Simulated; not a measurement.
**C7H9N: a spread of methods and bases**

How do the results and run time of C7H9N respond when the settings are drawn wide?

The runs use an electronic-structure code, Gaussian basis; the settings change from run to run.

## 1. The relaxed structure

An earlier PBE0-D4 in a triple-zeta def2 set relaxation fixed the geometry.

SMILES `Cc1ccc(N)cc1`, 17 atoms, charge 0, spin multiplicity 1.

Atoms are counted from 1 here; the program's logs count them from 0.

Bond lengths: C1–C2 1.499 Å, C1–H9 1.092 Å, C1–H10 1.092 Å, C1–H11 1.095 Å, C2–C3 1.391 Å, C2–C8 1.391 Å, C3–C4 1.384 Å, C3–H12 1.086 Å, C4–C5 1.394 Å, C4–H13 1.086 Å, C5–N6 1.389 Å, C5–C7 1.394 Å, N6–H14 1.007 Å, N6–H15 1.007 Å, C7–C8 1.384 Å, C7–H16 1.086 Å, C8–H17 1.086 Å. Angles: C2–C1–H9 111.4°, C2–C1–H10 111.4°, C2–C1–H11 111.4°, H9–C1–H10 107.9°, H9–C1–H11 107.3°, H10–C1–H11 107.3°, C1–C2–C3 121.4°, C1–C2–C8 121.4°, C3–C2–C8 117.2°, C2–C3–C4 121.8°, C2–C3–H12 119.3°, C4–C3–H12 118.9°, C3–C4–C5 120.6°, C3–C4–H13 119.8°, C5–C4–H13 119.5°, C4–C5–N6 121.0°, C4–C5–C7 118.0°, N6–C5–C7 121.0° and more.

## 2. RPBE/ANO-RCC-VTZP

Options: a point charge of 1.00 e beside it.

in.yaml

```yaml
crystal:
  periodic: [false, false, false]
  atoms:
    - {symbol: C, position_ang: [1.450940, -2.265012, 0.286426]}
    - {symbol: C, position_ang: [0.647899, -1.009560, 0.128264]}
    - {symbol: C, position_ang: [0.778027, -0.202619, -0.997308]}
    - {symbol: C, position_ang: [0.018335, 0.941732, -1.164959]}
    - {symbol: C, position_ang: [-0.909555, 1.326787, -0.197947]}
    - {symbol: N, position_ang: [-1.714419, 2.443153, -0.384510]}
    - {symbol: C, position_ang: [-1.044413, 0.526647, 0.936041]}
    - {symbol: C, position_ang: [-0.277321, -0.614821, 1.089065]}
    - {symbol: H, position_ang: [1.633825, -2.490345, 1.339212]}
    - {symbol: H, position_ang: [2.418793, -2.183754, -0.212811]}
    - {symbol: H, position_ang: [0.933448, -3.127852, -0.145750]}
    - {symbol: H, position_ang: [1.495858, -0.473313, -1.765598]}
    - {symbol: H, position_ang: [0.144642, 1.547897, -2.056628]}
    - {symbol: H, position_ang: [-1.337156, 3.140316, -1.005439]}
    - {symbol: H, position_ang: [-2.079078, 2.850509, 0.461066]}
    - {symbol: H, position_ang: [-1.758207, 0.804678, 1.705236]}
    - {symbol: H, position_ang: [-0.401630, -1.214442, 1.985629]}
basis:
  gaussian: {orbitals: ANO-RCC-VTZP, point_charges: [{charge: 1.00, position_ang: [7.171, -0.026, 0.094]}]}
hamiltonian: {xc: {name: RPBE}}
output: {forces: true}
```

Command:

```bash
$ dft run in.yaml --threads 2 --pin off --events-out ev --progress --plain --max-ram 32768MiB --backend cuda --devices 0, --max-vram 18GiB
```

Standard output, cut to the lines that bear on the results:

```text
Functional definition: RPBE
  name "RPBE"
  cite "Hammer, Hansen & Nørskov, Phys. Rev. B 59, 7413 (1999) doi:10.1103/PhysRevB.59.7413"
  cite "Perdew, Burke & Ernzerhof, Phys. Rev. Lett. 77, 3865 (1996) doi:10.1103/PhysRevLett.77.3865"
[...]
2217 factors; their error is unknown
[...]
mean field -8903.96818486 eV, -327.2147954671 hartree, gradient 1.2e-5 eV, S^2 0.000000; 0 other end points of the search recorded, 0 dependent functions left out
[...]
reference -8903.96825760 eV, -327.2147981403 hartree; 29, 29 occupied and 337, 337 virtual orbitals, 2217 factors
Total energy: -8903.96825760 eV, -327.2147981403 hartree
Relativity: scalar
Atom 0 at     1.450940    -2.265012     0.286426 Å, force     0.049093    -0.178647     0.078472 eV/Å
Atom 1 at     0.647899    -1.009560     0.128264 Å, force     0.219536    -0.198405     0.027634 eV/Å
Atom 2 at     0.778027    -0.202619    -0.997308 Å, force     0.299847    -0.062128    -0.305924 eV/Å
Atom 3 at     0.018335     0.941732    -1.164959 Å, force     0.154770     0.235910    -0.442457 eV/Å
Atom 4 at    -0.909555     1.326787    -0.197947 Å, force    -0.164641     0.260035    -0.030750 eV/Å
Atom 5 at    -1.714419     2.443153    -0.384510 Å, force    -0.235982     0.065203    -0.115078 eV/Å
Atom 6 at    -1.044413     0.526647     0.936041 Å, force    -0.273218     0.023723     0.405431 eV/Å
Atom 7 at    -0.277321    -0.614821     1.089065 Å, force    -0.106221    -0.223706     0.429636 eV/Å
Atom 8 at     1.633825    -2.490345     1.339212 Å, force     0.044188    -0.102151     0.246977 eV/Å
Atom 9 at     2.418793    -2.183754    -0.212811 Å, force     0.276274    -0.028090    -0.169459 eV/Å
Atom 10 at     0.933448    -3.127852    -0.145750 Å, force    -0.064567    -0.226358    -0.087975 eV/Å
Atom 11 at     1.495858    -0.473313    -1.765598 Å, force     0.161530    -0.078074    -0.242694 eV/Å
Atom 12 at     0.144642     1.547897    -2.056628 Å, force     0.020936     0.134218    -0.223912 eV/Å
Atom 13 at    -1.337156     3.140316    -1.005439 Å, force     0.061807     0.287038    -0.239011 eV/Å
Atom 14 at    -2.079078     2.850509     0.461066 Å, force    -0.194745     0.183065     0.274433 eV/Å
Atom 15 at    -1.758207     0.804678     1.705236 Å, force    -0.162122     0.046950     0.178962 eV/Å
Atom 16 at    -0.401630    -1.214442     1.985629 Å, force    -0.054102    -0.135393     0.212369 eV/Å
Dipole moment:    -0.232110     0.352034     0.084631 e Å
```

Run time: 13 s. Hardware: 1 × H100 (card shared with other runs) with 2 threads of AMD EPYC 7R13, shared host; peak host memory 1.2 GiB.

Largest force 0.525 eV/Å, dipole 2.07 D.

## 3. SVWN5/def2-mTZVPP

Set apart from the defaults: unrestricted orbitals, atoms shaken by 0.15 Å.

in.yaml

```yaml
crystal:
  periodic: [false, false, false]
  atoms:
    - {symbol: C, position_ang: [1.496904, -2.362893, 0.329239]}
    - {symbol: C, position_ang: [0.641058, -0.986922, 0.130579]}
    - {symbol: C, position_ang: [0.718956, -0.264059, -0.920069]}
    - {symbol: C, position_ang: [0.236008, 1.006656, -1.447836]}
    - {symbol: C, position_ang: [-0.936974, 1.333818, 0.017524]}
    - {symbol: N, position_ang: [-1.744035, 2.284354, -0.186006]}
    - {symbol: C, position_ang: [-0.921206, 0.675316, 0.888876]}
    - {symbol: C, position_ang: [-0.259893, -0.866897, 1.013320]}
    - {symbol: H, position_ang: [1.466506, -2.528292, 1.280297]}
    - {symbol: H, position_ang: [2.487690, -1.774048, -0.271735]}
    - {symbol: H, position_ang: [0.930314, -3.221334, -0.211413]}
    - {symbol: H, position_ang: [1.649419, -0.641978, -1.661097]}
    - {symbol: H, position_ang: [0.227145, 1.563700, -1.974196]}
    - {symbol: H, position_ang: [-1.574978, 3.228020, -1.145520]}
    - {symbol: H, position_ang: [-2.183550, 2.911440, 0.530149]}
    - {symbol: H, position_ang: [-1.796737, 0.708150, 1.630725]}
    - {symbol: H, position_ang: [-0.049150, -1.349554, 1.955774]}
basis:
  gaussian: {orbitals: def2-mTZVPP}
magnetization: {spin_polarized: true, initial_magnetization: 0}
hamiltonian: {xc: {name: SVWN5}}
output: {forces: true}
```

Command:

```bash
$ dft run in.yaml --threads 2 --pin off --events-out ev --progress --plain --max-ram 32768MiB --backend cpu
```

Standard output:

```text
Functional definition: SVWN5
  name "SVWN5"
  cite "Dirac, Proc. Camb. Phil. Soc. 26, 376 (1930) doi:10.1017/S0305004100016108"
  cite "Slater, Phys. Rev. 81, 385 (1951) doi:10.1103/PhysRev.81.385"
  cite "Vosko, Wilk & Nusair, Can. J. Phys. 58, 1200 (1980) doi:10.1139/p80-159"
  exchange = slater_x
  correlation = vwn5_c
1964 factors; their error is unknown
mean field evaluation 1: about -8771.9473 eV, gradient 8.0e1 eV
mean field evaluation 2: about -8663.9825 eV, gradient 1.6e2 eV
mean field evaluation 4: about -8792.4459 eV, gradient 4.3e1 eV
mean field evaluation 8: about -8803.0205 eV, gradient 9.0e-1 eV
mean field evaluation 16: about -8802.9842 eV, gradient 1.3e-2 eV
mean field -8802.98415679 eV, -323.5037008852 hartree, gradient 2.5e-5 eV, S^2 0.000000; 0 other end points of the search recorded, 0 dependent functions left out
the calculation of the forces begins
reference -8802.98419477 eV, -323.5037022807 hartree; 29, 29 occupied and 173, 173 virtual orbitals, 1964 factors
Total energy: -8802.98419477 eV, -323.5037022807 hartree
Atom 0 at     1.496904    -2.362893     0.329239 Å, force     0.243123     4.569397    -9.472318 eV/Å
Atom 1 at     0.641058    -0.986922     0.130579 Å, force     2.040453    -7.579898     2.286049 eV/Å
Atom 2 at     0.718956    -0.264059    -0.920069 Å, force     4.146790     7.132963   -11.974917 eV/Å
Atom 3 at     0.236008     1.006656    -1.447836 Å, force    -1.995704   -26.788746    29.114607 eV/Å
Atom 4 at    -0.936974     1.333818     0.017524 Å, force     4.885472    13.135746   -23.833183 eV/Å
Atom 5 at    -1.744035     2.284354    -0.186006 Å, force    -4.145970     9.823046    -5.019788 eV/Å
Atom 6 at    -0.921206     0.675316     0.888876 Å, force    -0.546275   -21.717835    23.960469 eV/Å
Atom 7 at    -0.259893    -0.866897     1.013320 Å, force    -3.577297     6.510797     3.329812 eV/Å
Atom 8 at     1.466506    -2.528292     1.280297 Å, force     0.832232    -1.116422     6.243910 eV/Å
Atom 9 at     2.487690    -1.774048    -0.271735 Å, force    -1.888251    -2.922887     1.910680 eV/Å
Atom 10 at     0.930314    -3.221334    -0.211413 Å, force     1.318934     1.276691     0.297939 eV/Å
Atom 11 at     1.649419    -0.641978    -1.661097 Å, force    -1.977198     0.573893     1.372826 eV/Å
Atom 12 at     0.227145     1.563700    -1.974196 Å, force     0.182363    22.093176   -21.900517 eV/Å
Atom 13 at    -1.574978     3.228020    -1.145520 Å, force    -0.179444    -3.882531     3.416579 eV/Å
Atom 14 at    -2.183550     2.911440     0.530149 Å, force     0.605239    -1.245128    -0.062999 eV/Å
Atom 15 at    -1.796737     0.708150     1.630725 Å, force     1.164991     0.337985    -0.420097 eV/Å
Atom 16 at    -0.049150    -1.349554     1.955774 Å, force    -1.109458    -0.200247     0.750951 eV/Å
Dipole moment:    -0.105398     0.346169     0.030534 e Å
```

Run time: 4 s. Hardware: 2 threads of AMD EPYC 7R13, shared host; peak memory 0.36 GiB.

Largest force 39.614 eV/Å, dipole 1.74 D, ⟨S²⟩ 0.000.

## 4. PBE/aug-cc-pVDZ

Set apart from the defaults: D3(BJ) dispersion.

in.yaml

```yaml
crystal:
  periodic: [false, false, false]
  atoms:
    - {symbol: C, position_ang: [1.450940, -2.265012, 0.286426]}
    - {symbol: C, position_ang: [0.647899, -1.009560, 0.128264]}
    - {symbol: C, position_ang: [0.778027, -0.202619, -0.997308]}
    - {symbol: C, position_ang: [0.018335, 0.941732, -1.164959]}
    - {symbol: C, position_ang: [-0.909555, 1.326787, -0.197947]}
    - {symbol: N, position_ang: [-1.714419, 2.443153, -0.384510]}
    - {symbol: C, position_ang: [-1.044413, 0.526647, 0.936041]}
    - {symbol: C, position_ang: [-0.277321, -0.614821, 1.089065]}
    - {symbol: H, position_ang: [1.633825, -2.490345, 1.339212]}
    - {symbol: H, position_ang: [2.418793, -2.183754, -0.212811]}
    - {symbol: H, position_ang: [0.933448, -3.127852, -0.145750]}
    - {symbol: H, position_ang: [1.495858, -0.473313, -1.765598]}
    - {symbol: H, position_ang: [0.144642, 1.547897, -2.056628]}
    - {symbol: H, position_ang: [-1.337156, 3.140316, -1.005439]}
    - {symbol: H, position_ang: [-2.079078, 2.850509, 0.461066]}
    - {symbol: H, position_ang: [-1.758207, 0.804678, 1.705236]}
    - {symbol: H, position_ang: [-0.401630, -1.214442, 1.985629]}
basis:
  gaussian: {orbitals: aug-cc-pVDZ}
hamiltonian: {xc: {name: PBE}, dispersion: d3bj}
output: {forces: true}
```

The command is unchanged.

Standard output, cut to the lines that bear on the results:

```text
Functional definition: PBE
  name "PBE"
  cite "Perdew, Burke & Ernzerhof, Phys. Rev. Lett. 77, 3865 (1996) doi:10.1103/PhysRevLett.77.3865"
  parent pbe
[...]
2410 factors; their error is unknown
[...]
mean field -8885.42569440 eV, -326.5333715113 hartree, gradient 1.4e-5 eV, S^2 0.000000; 0 other end points of the search recorded, 0 dependent functions left out
[...]
reference -8885.42580363 eV, -326.5333755255 hartree; 29, 29 occupied and 236, 236 virtual orbitals, 2410 factors
Total energy: -8885.87791710 eV, -326.5499903889 hartree
Atom 0 at     1.450940    -2.265012     0.286426 Å, force    -0.046926     0.104695    -0.003070 eV/Å
Atom 1 at     0.647899    -1.009560     0.128264 Å, force     0.279661    -0.430066     0.056432 eV/Å
Atom 2 at     0.778027    -0.202619    -0.997308 Å, force     0.224969    -0.083034    -0.249039 eV/Å
[...]
Atom 7 at    -0.277321    -0.614821     1.089065 Å, force    -0.045919    -0.188620     0.286134 eV/Å
Atom 8 at     1.633825    -2.490345     1.339212 Å, force     0.073641    -0.107706     0.440721 eV/Å
Atom 9 at     2.418793    -2.183754    -0.212811 Å, force     0.405471     0.021846    -0.215348 eV/Å
Atom 10 at     0.933448    -3.127852    -0.145750 Å, force    -0.206224    -0.364694    -0.176356 eV/Å
Atom 11 at     1.495858    -0.473313    -1.765598 Å, force     0.325157    -0.117372    -0.353283 eV/Å
Atom 12 at     0.144642     1.547897    -2.056628 Å, force     0.060492     0.277360    -0.409367 eV/Å
Atom 13 at    -1.337156     3.140316    -1.005439 Å, force     0.169516     0.395292    -0.345603 eV/Å
Atom 14 at    -2.079078     2.850509     0.461066 Å, force    -0.228486     0.239777     0.441325 eV/Å
Atom 15 at    -1.758207     0.804678     1.705236 Å, force    -0.326032     0.126375     0.354791 eV/Å
Atom 16 at    -0.401630    -1.214442     1.985629 Å, force    -0.061209    -0.268306     0.410615 eV/Å
Dipole moment:     0.012726     0.275107     0.060805 e Å
```

Run time: 9.5 s. Hardware: 2 threads of AMD EPYC 7R13, shared host; peak memory 0.5 GiB.

Largest force 0.552 eV/Å, dipole 1.35 D.

## 5. r2SCAN/pcseg-2

Options: D3(BJ) dispersion, high accuracy, the search for lower states set to full.

in.yaml, as its differences from that of step 4:

```diff
@@ -21,4 +21,6 @@
 basis:
-  gaussian: {orbitals: aug-cc-pVDZ}
-hamiltonian: {xc: {name: PBE}, dispersion: d3bj}
+  gaussian: {orbitals: pcseg-2}
+hamiltonian: {xc: {name: r2SCAN}, dispersion: d3bj}
+accuracy: high
+scf: {lower_state_search: full}
 output: {forces: true}
```

Command:

```bash
$ dft run in.yaml --threads 2 --pin off --events-out ev --progress --plain --max-ram 32768MiB --backend cuda --devices 0, --max-vram 18GiB
```

Standard output, cut to the lines that bear on the results:

```text
Warning: the engine holds no damping parameters fitted to this dispersion correction and functional, so the run takes those fitted to r2scan beside the three-body term, which d3bj leaves out (hamiltonian.dispersion, under Limitations)
Functional definition: r2SCAN
  name "r2SCAN"
  cite "Furness, Kaplan, Ning, Perdew & Sun, J. Phys. Chem. Lett. 11, 8208 (2020) doi:10.1021/acs.jpclett.0c02405"
  cite "Furness, Kaplan, Ning, Perdew & Sun, J. Phys. Chem. Lett. 11, 9248 (2020) doi:10.1021/acs.jpclett.0c03077"
  parent r2scan
[...]
6875 factors; integrals over basis functions are off by at most 1.0e-7 eV
[...]
mean field -8893.96778343 eV, -326.8472874931 hartree, gradient 2.3e-8 eV, S^2 0.000000; 0 other end points of the search recorded, 0 dependent functions left out
[...]
reference -8893.96778483 eV, -326.8472875446 hartree; 29, 29 occupied and 337, 337 virtual orbitals, 6875 factors
Total energy: -8894.09986111 eV, -326.8521412585 hartree
[...]
Atom 6 at    -1.044413     0.526647     0.936041 Å, force    -0.126828     0.028824     0.153227 eV/Å
Atom 7 at    -0.277321    -0.614821     1.089065 Å, force    -0.043900    -0.097838     0.169710 eV/Å
Atom 8 at     1.633825    -2.490345     1.339212 Å, force    -0.011296     0.000164    -0.034878 eV/Å
Atom 9 at     2.418793    -2.183754    -0.212811 Å, force    -0.034100    -0.008796     0.010227 eV/Å
Atom 10 at     0.933448    -3.127852    -0.145750 Å, force     0.017209     0.015560     0.011763 eV/Å
Atom 11 at     1.495858    -0.473313    -1.765598 Å, force    -0.009117     0.002231     0.011224 eV/Å
Atom 12 at     0.144642     1.547897    -2.056628 Å, force    -0.005534    -0.001071     0.012191 eV/Å
Atom 13 at    -1.337156     3.140316    -1.005439 Å, force    -0.007463     0.007093    -0.005952 eV/Å
Atom 14 at    -2.079078     2.850509     0.461066 Å, force    -0.010185     0.005978    -0.000340 eV/Å
Atom 15 at    -1.758207     0.804678     1.705236 Å, force     0.006355     0.003560    -0.011310 eV/Å
Atom 16 at    -0.401630    -1.214442     1.985629 Å, force     0.002939     0.006914    -0.012526 eV/Å
Dipole moment:     0.015066     0.282367     0.063424 e Å
```

Run time: 15 s. Hardware: 1 × H100 (card shared with other runs) with 2 threads of AMD EPYC 7R13, shared host; peak host memory 1.7 GiB.

Largest force 0.201 eV/Å, dipole 1.39 D.

## 6. wB97X-V/def2-mTZVP

Set apart from the defaults: atoms shaken by 0.03 Å, a grid of angular degree 23.

in.yaml

```yaml
crystal:
  periodic: [false, false, false]
  atoms:
    - {symbol: C, position_ang: [1.486711, -2.264837, 0.347678]}
    - {symbol: C, position_ang: [0.698966, -1.003438, 0.089735]}
    - {symbol: C, position_ang: [0.777094, -0.172223, -1.032265]}
    - {symbol: C, position_ang: [0.035078, 0.976991, -1.140958]}
    - {symbol: C, position_ang: [-0.886904, 1.362916, -0.180129]}
    - {symbol: N, position_ang: [-1.738046, 2.452914, -0.401570]}
    - {symbol: C, position_ang: [-1.064693, 0.507455, 0.880083]}
    - {symbol: C, position_ang: [-0.267127, -0.619656, 1.108658]}
    - {symbol: H, position_ang: [1.592312, -2.520825, 1.306016]}
    - {symbol: H, position_ang: [2.426809, -2.210862, -0.215940]}
    - {symbol: H, position_ang: [0.971298, -3.153340, -0.206439]}
    - {symbol: H, position_ang: [1.516899, -0.447161, -1.784522]}
    - {symbol: H, position_ang: [0.186667, 1.550806, -2.027775]}
    - {symbol: H, position_ang: [-1.320087, 3.105088, -1.020776]}
    - {symbol: H, position_ang: [-2.036662, 2.804983, 0.466501]}
    - {symbol: H, position_ang: [-1.740543, 0.807185, 1.701753]}
    - {symbol: H, position_ang: [-0.442631, -1.192415, 2.001656]}
basis:
  gaussian: {orbitals: def2-mTZVP, final_grid: {core_spheres: 8, valence_spheres: 7, degree: 23}}
hamiltonian: {xc: {name: wB97X-V}}
output: {forces: true}
```

Command:

```bash
$ dft run in.yaml --threads 2 --pin off --events-out ev --progress --plain --max-ram 32768MiB --backend cpu
```

Standard output, cut to the lines that bear on the results:

```text
Functional definition: wB97X-V
  name "wB97X-V"
  cite "Mardirossian & Head-Gordon, Phys. Chem. Chem. Phys. 16, 9904 (2014) doi:10.1039/C3CP54374A"
  cite "Becke, J. Chem. Phys. 107, 8554 (1997) doi:10.1063/1.475007"
  cite "Vydrov & Van Voorhis, J. Chem. Phys. 133, 244103 (2010) doi:10.1063/1.3521275"
[...]
      + integral(e_c_pw_opposite_spin*poly(b97_u_opposite, cos0, cos1)) + vv10(b, c)
1708 factors; integrals over basis functions are off by at most 1.1e-3 eV
455 factors; integrals over basis functions are off by at most 5.7e-6 eV
[...]
mean field -8895.15136865 eV, -326.8907834479 hartree, gradient 4.4e-5 eV, S^2 0.000000; 0 other end points of the search recorded, 0 dependent functions left out
[...]
reference -8895.15136641 eV, -326.8907833652 hartree; 29, 29 occupied and 150, 150 virtual orbitals, 1708 factors
Total energy: -8895.15136641 eV, -326.8907833652 hartree
[...]
Atom 7 at    -0.267127    -0.619656     1.108658 Å, force     0.804109     0.607364    -2.703793 eV/Å
Atom 8 at     1.592312    -2.520825     1.306016 Å, force     0.597210    -0.789045     3.925317 eV/Å
Atom 9 at     2.426809    -2.210862    -0.215940 Å, force     0.289246     0.012145     0.586456 eV/Å
Atom 10 at     0.971298    -3.153340    -0.206439 Å, force     0.539000     1.284809     1.080165 eV/Å
Atom 11 at     1.516899    -0.447161    -1.784522 Å, force    -0.166843     0.215248    -0.164528 eV/Å
Atom 12 at     0.186667     1.550806    -2.027775 Å, force    -0.063135     0.640077    -0.580331 eV/Å
Atom 13 at    -1.320087     3.105088    -1.020776 Å, force     0.162973     1.033946    -0.308431 eV/Å
Atom 14 at    -2.036662     2.804983     0.466501 Å, force    -0.559726     1.154536     0.973600 eV/Å
Atom 15 at    -1.740543     0.807185     1.701753 Å, force     0.027327    -0.188965    -0.518169 eV/Å
Atom 16 at    -0.442631    -1.192415     2.001656 Å, force     0.172389    -0.335360     0.253739 eV/Å
Dipole moment:     0.106888     0.229240     0.098664 e Å
```

It took 8.5 s on 2 threads of AMD EPYC 7R13, shared host; peak memory 0.65 GiB.

Largest force 6.575 eV/Å, dipole 1.30 D.

(Part 1 of 2 ends here.)
